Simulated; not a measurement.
# W3N4: field gradients as cell or settings change, part 2 of 4

More tests of how the quadrupolar parameters of W3N4 respond to changes of cell, atoms or settings. The cell is an entry of the Crystallography Open Database (COD). Planned: denser k-mesh and wider smearing, since the run found no gap; ions relaxed at fixed cell; functional r2SCAN at the relaxed positions; z stretched by -3 %, ions relaxed.

DFT, PBE, plane-wave PAW, default files, scalar-relativistic, as far as a step names no other. Earlier steps stand in the parts before.

## (3) Ions relaxed at fixed cell

The input, input.yaml:

```yaml
crystal:
  lattice:
    - [4.122, 0.0, 0.0]
    - [0.0, 4.122, 0.0]
    - [0.0, 0.0, 4.122]
  atoms:
    - { symbol: W, position: [0.5, 0.5, 0.0], spin: 2.0 }
    - { symbol: W, position: [0.0, 0.5, 0.5], spin: 2.0 }
    - { symbol: W, position: [0.5, 0.0, 0.5], spin: 2.0 }
    - { symbol: "N", position: [0.5, 0.5, 0.5] }
    - { symbol: "N", position: [0.5, 0.0, 0.0] }
    - { symbol: "N", position: [0.0, 0.5, 0.0] }
    - { symbol: "N", position: [0.0, 0.0, 0.5] }
magnetization:
  spin_polarized: true
kpoints:
  mp_grid: { grid: [11, 11, 11] }
scf:
  occupations: { method: fermi_dirac, width: 0.05 }
hamiltonian:
  xc: pbe
  pseudopotentials: { kind: paw }
output:
  forces: true
  stress: true
  populations: true
  efg:
    quadrupole_moments_barn: { "N": 0.02044 }
    contact_densities: true
relax:
  f_tol: 0.02
  max_steps: 60
```

Command:

```bash
$ dft run input.yaml --threads 1 --pin off --max-ram 3072MiB --backend cpu --events-out ev --progress --plain --runs-dir out
```

Output:

```text
Warning: output.stress: scf.convergence.dr2_threshold = 1e-7 eV (the SCF's general default) is looser than the 7e-10 eV advised for a printed stress (1e-10 eV for each atom of the cell: 7). What an SCF threshold leaves in a stress goes as its square root, and in the free energy as the threshold itself, and one threshold admits the most on a small cell: of the crystals measured, under no hybrid functional and no lock of the moments, on runs that ended without the residual-converged pass, on stresses that held no estimate of that error, the worst erred by over 100 MPa in a component at 1e-7 eV an atom and by under 5 at 1e-10. Every solve of this run answers to scf.convergence.dr2_threshold, and the tensor of one is reported: a single SCF on the reported geometry and on this run's grids (its basis.xc_grid and basis.ecutrho_ratio typed), with scf.convergence.dr2_threshold at 7e-10 eV or tighter, prints it and tightens no other solve. Else set scf.convergence.dr2_threshold to 7e-10 eV or tighter. The threshold is an SCF's pass mark: one that does not reach it within its budget of iterations ends unconverged, or closes short of it on a stop that the run arms, and scf.convergence.dr2_threshold's page says what that costs each kind of run
Warning: RAYON_NUM_THREADS=1 ignored (pool sized by the plan → 1); use --threads N
W: output.efg is read without spin–orbit coupling, which moves field gradients at and beside such atoms by some per cent and up to a factor of two; PAW files take it under magnetization.noncollinear and magnetization.spin_orbit
Engine: dft, x86_64-unknown-linux-gnu
Pseudopotentials: kind: paw
Pseudopotential: W, paw, valence charge 14, recommended cutoff 420 eV (normal), W.paw
Pseudopotential: N, paw, valence charge 5, recommended cutoff 420 eV (normal), N.paw
Functional definition: PBE
  parameter kappa = 0.804
  parameter beta = 0.06672455060314922
  exchange = pbe_x(kappa = kappa, mu = beta*pi^2/3)
  correlation = pbe_c(beta = beta)
Crystal: 7 atoms, lattice volume = 70.036 Å³
Basis set: ecut = 420 eV, 1357 PW (Γ), exchange–correlation on 60×60×60 points (8 copies of the dense FFT grid, shifted against one another)
Bands: 41, of which v1, the nominal top of the filled ones, is band 31 counted from 1 (30 counted from 0)
Symmetry: 48 space group operations
Space group: Pm-3m (ITA 221), of the structure as read, at distance tolerance 4.1e-5 Å
Magnetic group: BNS 221.92 (UNI 1594), of the structure as read, at distance tolerance 4.1e-5 Å
k-points: 56 of 1331
Non-local potential: W, projectors of the file, l = 0: 3, l = 1: 2, l = 2: 2, l = 3: 1
Non-local potential: N, projectors of the file, l = 0: 2, l = 1: 2, l = 2: 1
PAW form: soft (Blöchl's): semilocal exchange-correlation on the pseudo side does not see the compensation charge
PAW one-centre angular grid: W, 590 points (default); XC on 64 Gauss nodes
PAW one-centre angular grid: N, 110 points (default); XC on 64 Gauss nodes
Initial density: superposition of atomic densities (chi_scale 0.1, normalization cell, long waves kept (reshape's long-wave potential 0.00 eV rms))
Starting moments: Σ|m| = 6 μB on 3 of 7 sites
Initial wavefunctions: pseudopotential atomic-orbital guess
Functional: x = pbe(κ = 0.804, μ = 0.2195149727645171), c = pbe(β = 0.06672455060314922)
SCF iter   1: F=—  HF=-32693.468272 eV  |F-HF|=—  |Δ(HF+E_count)|=         —  Δρ=9.20e-2 (↑9.20e-2 ↓8.00e-2)  dr2=2.05e1  dr2_m=7.58e-1  M=2.472 μB ∫|m|=2.823 μB  β_m=0.30  ethr=3.10e-3  ⟨swp⟩=6.4  Hψ=18926  notcnv=0
Mixer restart at iter 1: flushing history
preconditioner: auto → Kerker (q_TF=auto, 2.673 Å⁻¹)  [metal: Δε(μ)=0.005 eV  Ē_g=11.771 eV  σ=0.050 eV  W_gap=0.03  n_scr=26 (ndim 8)  ℏωp=27.4 eV  f_vac=0.000  D(μ)=3.24/eV (n_scr^D=26)]
spin=Collinear: Kerker preconditioning applied to the charge; magnetization (m = ρ↑ − ρ↓) channel mixes plain (no charge-response kernel on spin).
SCF iter   2: F=—  HF=-32690.169095 eV  |F-HF|=—  |Δ(HF+E_count)|=    3.30e0  Δρ=5.58e-2 (↑5.58e-2 ↓4.46e-2)  dr2=6.00e0  dr2_m=4.84e-1  M=2.033 μB ∫|m|=2.467 μB  β_m=0.47  ethr=3.10e-3  ⟨swp⟩=2.9  Hψ=8956  notcnv=0  defer=185
SCF iter   3: F=—  HF=-32689.498291 eV  |F-HF|=—  |Δ(HF+E_count)|=   6.71e-1  Δρ=2.04e-2 (↑2.04e-2 ↓1.90e-2)  dr2=1.92e-1  dr2_m=1.36e-1  M=1.210 μB ∫|m|=1.675 μB  β_m=0.74  ethr=3.10e-3  ⟨swp⟩=3.2  Hψ=9238  notcnv=0  defer=190
SCF iter   4: F=—  HF=-32690.455006 eV  |F-HF|=—  |Δ(HF+E_count)|=         —  Δρ=1.19e-2 (↑1.09e-2 ↓1.19e-2)  dr2=2.25e-2  dr2_m=8.01e-2  M=0.150 μB ∫|m|=0.379 μB  β_m=0.74  ethr=3.09e-4  ⟨swp⟩=2.7  Hψ=8674  notcnv=0  defer=208
Mixer restart at iter 4: flushing history
SCF iter   5: F=—  HF=-32690.449513 eV  |F-HF|=—  |Δ(HF+E_count)|=   5.49e-3  Δρ=5.15e-3 (↑5.15e-3 ↓4.80e-3)  dr2=8.66e-3  dr2_m=1.49e-2  M=0.066 μB ∫|m|=0.193 μB  β_m=0.87  ethr=3.62e-5  ⟨swp⟩=2.6  Hψ=8563  notcnv=0  defer=210
SCF iter   6: F=—  HF=-32690.452486 eV  |F-HF|=—  |Δ(HF+E_count)|=   2.97e-3  Δρ=1.33e-3 (↑6.26e-4 ↓1.33e-3)  dr2=3.20e-3  dr2_m=3.00e-4  M=0.006 μB ∫|m|=0.032 μB  β_m=0.89  ethr=1.40e-5  ⟨swp⟩=2.0  Hψ=8221  notcnv=0  defer=210
SCF iter   7: F=—  HF=-32690.452862 eV  |F-HF|=—  |Δ(HF+E_count)|=   3.76e-4  Δρ=5.26e-4 (↑5.26e-4 ↓3.36e-4)  dr2=7.09e-4  dr2_m=3.03e-5  M=-0.000 μB ∫|m|=0.008 μB  β_m=0.94  ethr=5.15e-6  ⟨swp⟩=2.0  Hψ=6164  notcnv=0  defer=210
SCF iter   8: F=—  HF=-32690.453142 eV  |F-HF|=—  |Δ(HF+E_count)|=   2.80e-4  Δρ=1.95e-4 (↑1.86e-4 ↓1.95e-4)  dr2=1.47e-4  dr2_m=4.24e-6  M=-0.001 μB ∫|m|=0.004 μB  β_m=0.97  ethr=1.14e-6  ⟨swp⟩=2.0  Hψ=6732  notcnv=0  defer=211
SCF iter   9: F=—  HF=-32690.453187 eV  |F-HF|=—  |Δ(HF+E_count)|=   4.49e-5  Δρ=9.36e-5 (↑9.36e-5 ↓8.89e-5)  dr2=1.49e-5  dr2_m=2.83e-6  M=-0.000 μB ∫|m|=0.003 μB  β_m=0.98  ethr=2.37e-7  ⟨swp⟩=2.0  Hψ=6623  notcnv=0  defer=212
SCF iter  10: F=—  HF=-32690.454762 eV  |F-HF|=—  |Δ(HF+E_count)|=   1.57e-3  Δρ=2.31e-5 (↑2.05e-5 ↓2.31e-5)  dr2=6.30e-7  dr2_m=1.05e-7  M=0.000 μB ∫|m|=0.000 μB  β_m=0.99  ethr=2.40e-8  ⟨swp⟩=3.2  Hψ=8909  notcnv=0  defer=212
SCF iter  11: F=—  HF=-32690.454762 eV  |F-HF|=—  |Δ(HF+E_count)|=   4.32e-7  Δρ=3.25e-6 (↑3.25e-6 ↓2.98e-6)  dr2=1.47e-8  dr2_m=1.90e-9  M=-0.000 μB ∫|m|=0.000 μB  β_m=1.00  ethr=1.02e-9  ⟨swp⟩=2.2  Hψ=6780  notcnv=0  defer=212
SCF iter  12: F=—  HF=-32690.454762 eV  |F-HF|=—  |Δ(HF+E_count)|=   2.79e-8  Δρ=9.39e-7 (↑6.78e-7 ↓9.39e-7)  dr2=1.70e-9  dr2_m=9.20e-11  M=0.000 μB ∫|m|=0.000 μB  β_m=1.00  ethr=2.37e-11  ⟨swp⟩=2.7  Hψ=8101  notcnv=0  defer=212
SCF iter  13: F=-32690.454762 eV  HF=-32690.454762 eV  |F-HF|=2.91e-11  |Δ(HF+E_count)|=   1.63e-9  Δρ=1.47e-7 (↑1.47e-7 ↓1.34e-7)  dr2=5.12e-11  dr2_m=2.14e-12  M=-0.000 μB ∫|m|=0.000 μB  ethr=2.74e-12  ⟨swp⟩=1.2  Hψ=12348  notcnv=0
WARN: the starting moments were not kept: the SCF closed with an absolute magnetisation of 1.0e-6 μB, where they sum to 6 μB in size (3 sites). That is at most 0.1 of that sum. Measured as dr2_m measures the in/out step, that magnetisation stands 4.2e-13 eV from none, at or under the dr2_threshold of 1.0e-7 eV: it is no larger than a step whose dr2_m would equal this threshold. The system may hold no moment; this SCF shows only that its start led to no more than that. To try another start: raise the starting moments (crystal.atoms[].spin, magnetization.per_species, magnetization.initial_magnetization, or on a non-collinear deck that types none of these the spinor_matrix: blocks that start its atoms; where the total moment is fixed, keep their sum and leave initial_magnetization as it is; typed ones take the place of any that the run laid by itself, positive ones on a crystal's lanthanoids without a Hubbard term where scf.initial_density.shell_occupations: [] is typed) or, if the notice of its spin-set hold's release reads "site moments contracting" or "site moments show no strong build", lengthen the hold (scf.mixing.spin_hold: { on: { confirm: 4 } }). Each may lead to a state that holds a moment. A second SCF, from the converged charge density, with the starting moments and any scf.initial_density.shell_occupations laid on it anew, would have followed, and was not run: the deck does not ask for one (magnetization.retry_lost_moments is false, the default). To let it run, set magnetization.retry_lost_moments: true and run the deck again, where that key's refused combinations let it; where memory then withholds it, that run's warning says so.
SCF 1 converged in 13 iterations: F = -32690.454762 eV  dr2 = 5.12e-11
relax step   1: F+E_penalty+E_count = -32690.45476230 eV  Δ(F+E_penalty+E_count) = +0.000e0 eV  max|allowed force component| = 2.971e-29 eV/Å  Δτ_max = 0.0000 Å  (13 SCF iters, accepted)
NSCF: frozen V_eff on 56 k-points
the search or the solves at the SCF's close seem to have found levels that the self-consistency loop had missed (the run counts 1). By its estimate they hold under 1e-12 electrons; where the run keeps them, the occupations were computed again with them
SCF converged after 13 iterations
Magnetization: -0.0000 μB (31.0000 up, 31.0000 down)
Absolute magnetization: 0.0000 μB (∫|ρ↑−ρ↓|, with the PAW one-centre terms)
Spin contamination: 0.0000 ħ² per cell (⟨S²⟩ above its minimum at these occupations)
Per-site moments (μB) at R_I (Å): [(3.02668874466266e-8, 0.8501625), (3.026688745297754e-8, 0.8501625), (3.0266887647873375e-8, 0.8501625), (-4.682117924595294e-7, 0.8501625), (1.5103081400528882e-8, 0.8501625), (1.510308116545639e-8, 0.8501625), (1.5103081393286217e-8, 0.8501625)]
Free energy (F): -32690.454762 eV
Harris-Foulkes:  -32690.454762 eV  (|F-HF|=2.91e-11)
Internal energy: -32690.432970 eV  (E = F + TS)
E sigma→0 (E₀):  -32690.443866 eV
Entropy (-TS):   -0.021793 eV (-3.113 meV/atom)
Fermi energy:    20.384031 eV
--- Per-component energies (eV) ---
  E_band       = -211.556028
  E_kinetic    = 1897.973147
  E_local      = -2821.642648  (includes V_loc(G=0)·N_el)
  E_nonlocal   = 182.919075
  E_hartree    = 1005.813850
  E_xc         = -1047.030412
  E_vxc        = -1029.864096  (∫ρ·V_xc dr)
  E_paw        = -26197.602037  (= ΣΔE_a)
  E_vpaw       = -452.569701  (= ΣTr[D̂ρ^β])
  E_aug_tail   = 0.000269  (compensation charges beyond the density's cutoff)
  E_ewald      = -5710.864215
  E_smearing   = -0.021793  (= −TS)
  E_closure    = 0.000000  (closes the sum)
  Σ components = -32690.454762   (vs F -32690.454762, Δ=0.00e0)
--- Forces (eV/Å), atoms counted from 1 ---
  atom   1  W      0.00000000    -0.00000000    -0.00000000
  atom   2  W      0.00000000    -0.00000000     0.00000000
  atom   3  W      0.00000000    -0.00000000    -0.00000000
  atom   4  N      0.00000000    -0.00000000     0.00000000
  atom   5  N      0.00000000    -0.00000000     0.00000000
  atom   6  N      0.00000000     0.00000000    -0.00000000
  atom   7  N      0.00000000     0.00000000     0.00000000
  max |Σ_I F_I| component: 6.81e-29 eV/Å
--- Stress (GPa, compression-positive) ---
       27.053240       0.000000       0.000000
        0.000000      27.053240       0.000000
        0.000000       0.000000      27.053240
  P = ⅓ Tr σ = 27.0532 GPa (270.532 kbar)
--- PAW observables at the nuclei: V_zz in 10²¹ V/m², potentials from the cell's mean, atoms counted from 1 ---
  atom   1  W  V_zz =   +13.530122   η = 0.0000   by run symmetry: allowed
            electrostatic potential = -14815.914808 V   contact ρ = 8821994.046200 e/Å³   contact ρ_s (e/Å³): all electrons +0.000016, valence +0.000008
  atom   2  W  V_zz =   +13.530122   η = 0.0000   by run symmetry: allowed
            electrostatic potential = -14815.914808 V   contact ρ = 8821994.046200 e/Å³   contact ρ_s (e/Å³): all electrons +0.000016, valence +0.000008
  atom   3  W  V_zz =   +13.530122   η = 0.0000   by run symmetry: allowed
            electrostatic potential = -14815.914808 V   contact ρ = 8821994.046200 e/Å³   contact ρ_s (e/Å³): all electrons +0.000016, valence +0.000008
  atom   4  N  V_zz =    +0.000000   η = 0.0000   by run symmetry: forbidden   C_q = +0.0000 MHz
            electrostatic potential = -527.825131 V   contact ρ = 1413.009259 e/Å³   contact ρ_s (e/Å³): all electrons -0.000004, valence -0.000005
  atom   5  N  V_zz =    -0.084756   η = 0.0000   by run symmetry: allowed   C_q = -0.0419 MHz
            electrostatic potential = -529.282817 V   contact ρ = 1414.864307 e/Å³   contact ρ_s (e/Å³): all electrons -0.000000, valence -0.000000
  atom   6  N  V_zz =    -0.084756   η = 0.0000   by run symmetry: allowed   C_q = -0.0419 MHz
            electrostatic potential = -529.282817 V   contact ρ = 1414.864307 e/Å³   contact ρ_s (e/Å³): all electrons -0.000000, valence -0.000000
  atom   7  N  V_zz =    -0.084756   η = 0.0000   by run symmetry: allowed   C_q = -0.0419 MHz
            electrostatic potential = -529.282817 V   contact ρ = 1414.864307 e/Å³   contact ρ_s (e/Å³): all electrons -0.000000, valence -0.000000
--- Band table (eV; the first three rows and the last of 112) ---
  k-point 0 ↑: bands = ["-55.2797", "-55.1900", "-55.1900", "-20.0438", "-20.0438", "-20.0438", "-19.4628", "-19.4628", "-19.4628", "-19.3107", "-19.3107", "-19.3107", "0.3743", "2.7056", "3.8271", "3.8271", "13.7550", "13.7550", "13.7550", "14.5700", "14.5700", "14.5700", "16.0174", "16.0174", "16.0174", "16.9318", "16.9318", "16.9318", "18.1982", "18.1982", "18.1982", "19.5348", "19.5348", "19.5348", "20.1634", "20.1634", "21.9765", "23.3812", "23.3812", "23.3812", "24.5956"]
  k-point 1 ↑: bands = ["-55.2781", "-55.1917", "-55.1900", "-20.0366", "-20.0366", "-20.0331", "-19.4651", "-19.4651", "-19.4646", "-19.3273", "-19.3161", "-19.3161", "0.4453", "2.7627", "3.8323", "3.8980", "13.5016", "13.6981", "13.6981", "14.4356", "14.4356", "14.5967", "15.5845", "16.2248", "16.2248", "16.4799", "16.9974", "16.9974", "17.8785", "17.9241", "17.9241", "19.4640", "19.8999", "19.8999", "20.2040", "20.8139", "22.2366", "23.3180", "23.3180", "23.3819", "24.6614"]
  k-point 2 ↑: bands = ["-55.2734", "-55.1963", "-55.1900", "-20.0163", "-20.0163", "-20.0016", "-19.4728", "-19.4728", "-19.4695", "-19.3744", "-19.3301", "-19.3301", "0.6434", "2.9201", "3.8483", "4.0973", "12.8425", "13.5482", "13.5482", "14.2046", "14.2046", "14.6115", "14.6712", "15.4784", "16.4831", "16.4831", "17.3547", "17.3547", "17.4684", "17.4921", "17.4921", "19.2743", "20.2782", "20.6014", "20.6014", "21.9103", "22.6846", "23.1053", "23.1053", "23.3839", "24.8530"]
  k-point 55 ↓: bands = ["-55.2209", "-55.2191", "-55.2191", "-20.5028", "-19.8669", "-19.8652", "-19.8652", "-19.4522", "-19.4522", "-19.1990", "-19.1990", "-19.1974", "3.4913", "5.5458", "5.5932", "5.5932", "9.2213", "9.2213", "9.2702", "11.4078", "12.2881", "12.2881", "12.2949", "12.4783", "12.4783", "12.4817", "17.3873", "17.3873", "21.4819", "21.4819", "21.6886", "21.9511", "22.2206", "22.2206", "23.1414", "23.1414", "23.3560", "26.2576", "26.6405", "26.6903", "26.6903"]
--- Relaxed structure (1 steps of the walk, 1 accepted, 0 SCFs on fresh bases) ---
  F+E_penalty+E_count = -32690.45476230 eV   max|allowed force component| = 2.971e-29 eV/Å
  atoms:
    - { symbol: W, position: [0.5, 0.5, 0.0] }
    - { symbol: W, position: [0.0, 0.5, 0.5] }
    - { symbol: W, position: [0.5, 0.0, 0.5] }
    - { symbol: N, position: [0.5, 0.5, 0.5] }
    - { symbol: N, position: [0.5, 0.0, 0.0] }
    - { symbol: N, position: [0.0, 0.5, 0.0] }
    - { symbol: N, position: [0.0, 0.0, 0.5] }
--- Löwdin populations: 7 sites ---
  site symbol       q [e]    m [muB]
     0      W     13.0062     0.0000
     1      W     13.0062     0.0000
     2      W     13.0062     0.0000
     3      N      5.6522    -0.0000
     4      N      5.6858     0.0000
     5      N      5.6858     0.0000
     6      N      5.6858     0.0000
  spilling = 0.004387 (of n_electrons = 62.000000)
```

Run time: 23 s. Hardware: 1 thread of Intel Xeon Platinum 8488C (Sapphire Rapids), shared host; peak memory 0.63 GiB.

No atom moved: the forces were under the tolerance from the start.

State: no gap over 0.1 eV on the mesh, largest force 0.000 eV/Å, pressure 27.1 GPa.

Beside the values of step 2 (V_zz in 10²¹ V/m²):

| site | atoms | V_zz, denser mesh | V_zz, PBE relaxed | η, denser mesh | η, PBE relaxed |
| --- | --- | --- | --- | --- | --- |
| W | 1, 2, 3 | 13.53 | 13.53 | 0.00 | 0.00 |
| N4 | 4 | 0.00 | 0.00 | – | – |
| N5 | 5, 6, 7 | -0.085 | -0.085 | 0.00 | 0.00 |

The printed gradients, by site:

| site | atoms | first shell | V_zz (10²¹ V/m²) | η | C_Q (MHz) |
| --- | --- | --- | --- | --- | --- |
| W | 1, 2, 3 | 6 N at 2.06 Å | 13.53 | 0.00 | – |
| N4 | 4 | 6 W at 2.06 Å | 0.00 | – | 0 (¹⁴N) |
| N5 | 5, 6, 7 | 4 W at 2.06 Å | -0.085 | 0.00 | -0.042 (¹⁴N) |

Direction of the V_zz axis (Cartesian unit vector):

| site | atom | x | y | z |
| --- | --- | --- | --- | --- |
| W | 1 | 0.00 | 0.00 | 1.00 |
| N5 | 5 | 1.00 | 0.00 | 0.00 |

The sizes of the gradients above 0.15 moved by less than 0.1 % at any site.

[end of part 2 of 4]
